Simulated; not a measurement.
# CH₃BF₂S: single points with varied inputs

How do the results and run time of CH₃BF₂S respond when the settings are drawn wide?

Method: the settings change from run to run; program: unnamed code, Gaussian basis.

## 1. The relaxed structure

An earlier PBE0-D4 in a triple-zeta def2 set relaxation fixed the geometry.

8 atoms, charge 0, spin multiplicity 1.

Atoms are counted from 1 here; the program's logs count them from 0.

Bond lengths: C1–S2 1.812 Å, C1–H6 1.088 Å, C1–H7 1.089 Å, C1–H8 1.088 Å, S2–B3 1.791 Å, B3–F4 1.320 Å, B3–F5 1.323 Å. Angles: S2–C1–H6 110.8°, S2–C1–H7 106.5°, S2–C1–H8 110.8°, H6–C1–H7 109.3°, H6–C1–H8 110.0°, H7–C1–H8 109.3°, C1–S2–B3 101.2°, S2–B3–F4 119.6°, S2–B3–F5 122.5°, F4–B3–F5 117.9°.

Geometry (Å):

```mol
CH3BF2S
  3D, bonds by distance, orders not assigned

  8  7  0  0  0  0  0  0  0  0999 V2000
   -0.8033    0.1369    0.9219 C   0  0
    0.7193   -0.7796    0.5699 S   0  0
    1.0681   -0.2453   -1.1035 B   0  0
    2.1338   -0.7118   -1.7277 F   0  0
    0.2954    0.6096   -1.7532 F   0  0
   -0.6375    1.2090    0.8403 H   0  0
   -1.0807   -0.1073    1.9461 H   0  0
   -1.6030   -0.1686    0.2505 H   0  0
  1  2  8  0
  2  3  8  0
  3  4  8  0
  3  5  8  0
  1  6  8  0
  1  7  8  0
  1  8  8  0
M  END
```

## 2. HF/def2-SVP

Options: density fitting with def2-universal-jkfit.

The input, in.yaml:

```yaml
crystal:
  periodic: [false, false, false]
  atoms:
    - {symbol: C, position_ang: [-0.803302, 0.136920, 0.921919]}
    - {symbol: S, position_ang: [0.719295, -0.779625, 0.569872]}
    - {symbol: B, position_ang: [1.068102, -0.245305, -1.103534]}
    - {symbol: F, position_ang: [2.133848, -0.711848, -1.727676]}
    - {symbol: F, position_ang: [0.295401, 0.609586, -1.753226]}
    - {symbol: H, position_ang: [-0.637525, 1.208964, 0.840252]}
    - {symbol: H, position_ang: [-1.080657, -0.107343, 1.946108]}
    - {symbol: H, position_ang: [-1.602963, -0.168649, 0.250486]}
basis:
  gaussian: {orbitals: def2-SVP, fitting: {mean_field: def2-universal-jkfit}}
hamiltonian: {xc: {name: HF}}
output: {forces: true}
```

On the command line:

```bash
dft run in.yaml --threads 2 --pin off --events-out ev --progress --plain --max-ram 22528MiB --backend cpu
```

Standard output:

```text
Functional definition: HF
  name "HF"
  cite "Fock, Z. Phys. 61, 126 (1930) doi:10.1007/BF01340294"
  parent pbe
  exchange = exact_x
  correlation = 0
486 factors; integrals over basis functions are off by at most 2.4e-1 eV
mean field evaluation 1: about -17971.5492 eV, gradient 3.3e1 eV
mean field evaluation 2: about -17973.3830 eV, gradient 1.8e1 eV
mean field evaluation 4: about -17973.8877 eV, gradient 4.4e-1 eV
mean field -17973.88846964 eV, -660.5282181199 hartree, gradient 7.8e-5 eV, S^2 0.000000; 0 other end points of the search recorded, 0 dependent functions left out
the calculation of the forces begins
reference -17973.88846964 eV, -660.5282181199 hartree; 24, 24 occupied and 65, 65 virtual orbitals, 486 factors
Total energy: -17973.88846964 eV, -660.5282181199 hartree
Atom 0 at    -0.803302     0.136920     0.921919 Å, force    -0.232097     0.100034     0.142534 eV/Å
Atom 1 at     0.719295    -0.779625     0.569872 Å, force     0.127582    -0.118515     0.062921 eV/Å
Atom 2 at     1.068102    -0.245305    -1.103534 Å, force     0.275970     0.150941    -0.743520 eV/Å
Atom 3 at     2.133848    -0.711848    -1.727676 Å, force    -0.522160     0.259846     0.238776 eV/Å
Atom 4 at     0.295401     0.609586    -1.753226 Å, force     0.386222    -0.417509     0.301425 eV/Å
Atom 5 at    -0.637525     1.208964     0.840252 Å, force    -0.039021    -0.048274     0.014355 eV/Å
Atom 6 at    -1.080657    -0.107343     1.946108 Å, force    -0.016495     0.037655    -0.063465 eV/Å
Atom 7 at    -1.602963    -0.168649     0.250486 Å, force     0.020000     0.035822     0.046973 eV/Å
Dipole moment:    -0.358247     0.134517     0.256896 e Å
```

It took 0.3 s on 2 threads of AMD EPYC 7R13, shared host.

Largest force 0.807 eV/Å, dipole 2.21 D.

## 3. SVWN5/x2c-TZVPPall

Set apart from the defaults: finite nuclei.

in.yaml, as its differences from that of step 2:

```diff
@@ -12,4 +12,3 @@
 basis:
-  gaussian: {orbitals: def2-SVP, fitting: {mean_field: def2-universal-jkfit}}
-hamiltonian: {xc: {name: HF}}
-output: {forces: true}
+  gaussian: {orbitals: x2c-TZVPPall, nuclear_model: gaussian}
+hamiltonian: {xc: {name: SVWN5}}
```

The command is unchanged.

Standard output:

```text
Functional definition: SVWN5
  name "SVWN5"
  cite "Dirac, Proc. Camb. Phil. Soc. 26, 376 (1930) doi:10.1017/S0305004100016108"
  cite "Slater, Phys. Rev. 81, 385 (1951) doi:10.1103/PhysRev.81.385"
  cite "Vosko, Wilk & Nusair, Can. J. Phys. 58, 1200 (1980) doi:10.1139/p80-159"
  exchange = slater_x
  correlation = vwn5_c
1131 factors; their error is unknown
mean field evaluation 1: about -17975.8570 eV, gradient 6.6e1 eV
mean field evaluation 2: about -17960.9485 eV, gradient 1.0e2 eV
mean field evaluation 4: about -17984.3245 eV, gradient 6.8e0 eV
mean field evaluation 8: about -17984.4053 eV, gradient 2.2e-1 eV
mean field evaluation 16: about -17984.3846 eV, gradient 3.7e-4 eV
mean field -17984.38458322 eV, -660.9139431798 hartree, gradient 1.5e-5 eV, S^2 0.000000; 0 other end points of the search recorded, 0 dependent functions left out
reference -17984.38462048 eV, -660.9139445490 hartree; 24, 24 occupied and 184, 184 virtual orbitals, 1131 factors
Total energy: -17984.38462048 eV, -660.9139445490 hartree
Relativity: scalar
```

Run time: 1.4 s. Hardware: 2 threads of AMD EPYC 7R13, shared host; peak memory 0.27 GiB.

## 4. B3LYP5/STO-3G

Options: charge +1, multiplicity 2, high accuracy.

in.yaml, as its differences from that of step 3:

```diff
@@ -12,3 +12,7 @@
 basis:
-  gaussian: {orbitals: x2c-TZVPPall, nuclear_model: gaussian}
-hamiltonian: {xc: {name: SVWN5}}
+  gaussian: {orbitals: STO-3G}
+total_charge: 1
+magnetization: {spin_polarized: true, initial_magnetization: 1}
+hamiltonian: {xc: {name: B3LYP5}}
+accuracy: high
+output: {forces: true}
```

The command is unchanged.

Standard output (excerpt; [...] marks lines left out):

```text
Functional definition: B3LYP5
  name "B3LYP5"
  cite "Stephens, Devlin, Chabalowski & Frisch, J. Phys. Chem. 98, 11623 (1994) doi:10.1021/j100096a001"
  cite "Becke, Phys. Rev. A 38, 3098 (1988) doi:10.1103/PhysRevA.38.3098"
  cite "Lee, Yang & Parr, Phys. Rev. B 37, 785 (1988) doi:10.1103/PhysRevB.37.785"
  cite "Vosko, Wilk & Nusair, Can. J. Phys. 58, 1200 (1980) doi:10.1139/p80-159"
[...]
646 factors; integrals over basis functions are off by at most 3.0e-8 eV
[...]
mean field -17803.10984158 eV, -654.2522192968 hartree, gradient 4.8e-8 eV, S^2 0.752347; 2 other end points of the search recorded, 0 dependent functions left out
[...]
reference -17803.10987113 eV, -654.2522203827 hartree; 24, 23 occupied and 8, 9 virtual orbitals, 646 factors
Total energy: -17803.10987113 eV, -654.2522203827 hartree
Atom 0 at    -0.803302     0.136920     0.921919 Å, force    -0.172638    -0.149303     0.720165 eV/Å
Atom 1 at     0.719295    -0.779625     0.569872 Å, force    -0.084438    -1.310667     2.900600 eV/Å
Atom 2 at     1.068102    -0.245305    -1.103534 Å, force     0.928981     1.349107    -4.290865 eV/Å
Atom 3 at     2.133848    -0.711848    -1.727676 Å, force     0.052465    -0.251001     0.451818 eV/Å
Atom 4 at     0.295401     0.609586    -1.753226 Å, force    -0.207126    -0.107641     0.544679 eV/Å
Atom 5 at    -0.637525     1.208964     0.840252 Å, force     0.198678     0.769403    -0.224222 eV/Å
Atom 6 at    -1.080657    -0.107343     1.946108 Å, force    -0.229533    -0.083127     0.539782 eV/Å
Atom 7 at    -1.602963    -0.168649     0.250486 Å, force    -0.486388    -0.216772    -0.641957 eV/Å
Dipole moment:    -0.305708    -0.028183     0.521757 e Å
```

Wall time 2.4 s (2 threads of AMD EPYC 7R13, shared host).

Largest force 4.593 eV/Å, ⟨S²⟩ 0.752.

## 5. CAM-B3LYP/aug-pcseg-2

This run has charge -1, multiplicity 2, density fitting with cc-pVTZ-jkfit, D3(BJ) with three-body dispersion, relativity set to scalar, high accuracy, the search for lower states set to full.

in.yaml, as its differences from that of step 4:

```diff
@@ -12,7 +12,7 @@
 basis:
-  gaussian: {orbitals: STO-3G}
-total_charge: 1
+  gaussian: {orbitals: aug-pcseg-2, fitting: {mean_field: cc-pVTZ-jkfit}}
+total_charge: -1
 magnetization: {spin_polarized: true, initial_magnetization: 1}
-hamiltonian: {xc: {name: B3LYP5}}
+hamiltonian: {xc: {name: CAM-B3LYP}, dispersion: d3bjatm, pseudopotentials: {relativity: scalar}}
 accuracy: high
-output: {forces: true}
+scf: {lower_state_search: full}
```

On the command line:

```bash
dft run in.yaml --threads 2 --pin off --events-out ev --progress --plain --max-ram 22528MiB --backend cuda --devices 0, --max-vram 18GiB
```

Standard output (excerpt; [...] marks lines left out):

```text
Functional definition: CAM-B3LYP
  name "CAM-B3LYP"
  cite "Yanai, Tew & Handy, Chem. Phys. Lett. 393, 51 (2004) doi:10.1016/j.cplett.2004.06.011"
  cite "Iikura, Tsuneda, Yanai & Hirao, J. Chem. Phys. 115, 3540 (2001) doi:10.1063/1.1383587"
  cite "Becke, Phys. Rev. A 38, 3098 (1988) doi:10.1103/PhysRevA.38.3098"
  cite "Lee, Yang & Parr, Phys. Rev. B 37, 785 (1988) doi:10.1103/PhysRevB.37.785"
  cite "Vosko, Wilk & Nusair, Can. J. Phys. 58, 1200 (1980) doi:10.1139/p80-159"
[...]
  # Exact exchange under (alpha + beta erf(omega r))/r, Becke's under what is left of 1/r.
[...]
527 factors; integrals over basis functions are off by at most 9.0e-1 eV
527 factors; integrals over basis functions are off by at most 3.1e-2 eV
[...]
mean field -18068.99923000 eV, -664.0234740948 hartree, gradient 8.5e-8 eV, S^2 0.750015; 10 other end points of the search recorded, 0 dependent functions left out
reference -18068.99926140 eV, -664.0234752489 hartree; 25, 24 occupied and 278, 279 virtual orbitals, 527 factors
Total energy: -18069.11459976 eV, -664.0277138554 hartree
Relativity: scalar
```

It took 15 s on 1 × H100 (card shared with other runs) with 2 threads of AMD EPYC 7R13, shared host; peak host memory 0.96 GiB.

⟨S²⟩ 0.750.

## 6. CCSD(T)/def2-mTZVP

Options: multiplicity 3, atoms shaken by 0.15 Å, relativity set to scalar, high accuracy.

The input, in.yaml:

```yaml
crystal:
  periodic: [false, false, false]
  atoms:
    - {symbol: C, position_ang: [-0.756546, -0.111406, 0.835419]}
    - {symbol: S, position_ang: [0.637257, -0.722896, 0.506413]}
    - {symbol: B, position_ang: [1.207245, -0.395263, -0.917141]}
    - {symbol: F, position_ang: [2.211887, -0.456651, -1.889335]}
    - {symbol: F, position_ang: [0.335547, 0.693308, -1.866818]}
    - {symbol: H, position_ang: [-0.520584, 0.995331, 0.994867]}
    - {symbol: H, position_ang: [-1.054517, -0.494959, 1.878465]}
    - {symbol: H, position_ang: [-1.344730, -0.048155, 0.136045]}
basis:
  gaussian: {orbitals: def2-mTZVP}
magnetization: {spin_polarized: true, initial_magnetization: 2}
hamiltonian: {xc: {name: HF}, pseudopotentials: {relativity: scalar}}
correlation: {method: ccsd_t}
accuracy: high
```

Same command.

Standard output (excerpt; [...] marks lines left out):

```text
Functional definition: HF
  name "HF"
  cite "Fock, Z. Phys. 61, 126 (1930) doi:10.1007/BF01340294"
  parent pbe
[...]
2170 factors; integrals over basis functions are off by at most 1.9e-8 eV
[...]
mean field -18005.83392017 eV, -661.7021917737 hartree, gradient 4.3e-8 eV, S^2 2.024161; 17 other end points of the search recorded, 0 dependent functions left out
determinant -18005.83392017 eV, -661.7021917737 hartree, with singles and doubles -18026.51452042 eV, -662.4621898149 hartree
determinant -18005.44410940 eV, -661.6878664921 hartree, with singles and doubles -18026.29233775 eV, -662.4540247526 hartree
determinant -18004.89085068 eV, -661.6675346091 hartree, with singles and doubles -18024.76318929 eV, -662.3978295831 hartree
determinant -18004.76854499 eV, -661.6630399580 hartree, with singles and doubles -18024.52219586 eV, -662.3889732378 hartree
[...]
determinant -18002.79785383 eV, -661.5906183935 hartree, with singles and doubles -18023.01749475 eV, -662.3336764920 hartree
determinant -18005.83392017 eV, -661.7021917737 hartree, with singles and doubles -18026.52045100 eV, -662.4624077600 hartree
determinant -18005.44410940 eV, -661.6878664921 hartree, with singles and doubles -18026.29671698 eV, -662.4541856861 hartree
9 core orbitals not correlated: weight in the atoms' cores, before any rotation towards them, 1.000 or more for the frozen orbitals, at most 0.000 for the correlated occupied ones
reference -18005.83392017 eV, -661.7021917737 hartree; 16, 14 occupied and 82, 84 virtual orbitals, 2170 factors
second order -19.86287370 eV of doubles, -0.00000000 eV of singles
cycle   1  -20.68652411 eV  change    6.7e-6 eV  update   5.7e-6
[...]
cycle  29  -20.68654024 eV  change  -9.0e-10 eV  update   3.6e-9
perturbative correction -0.66275264 eV, -0.0243557103 hartree
Total energy: -18027.18321305 eV, -662.4867638160 hartree
Relativity: scalar
```

Wall time 15 s (1 × H100 (card shared with other runs) with 2 threads of AMD EPYC 7R13, shared host); peak host memory 1.1 GiB.

⟨S²⟩ 2.024, T1 0.023.

[end of part 1 of 2]
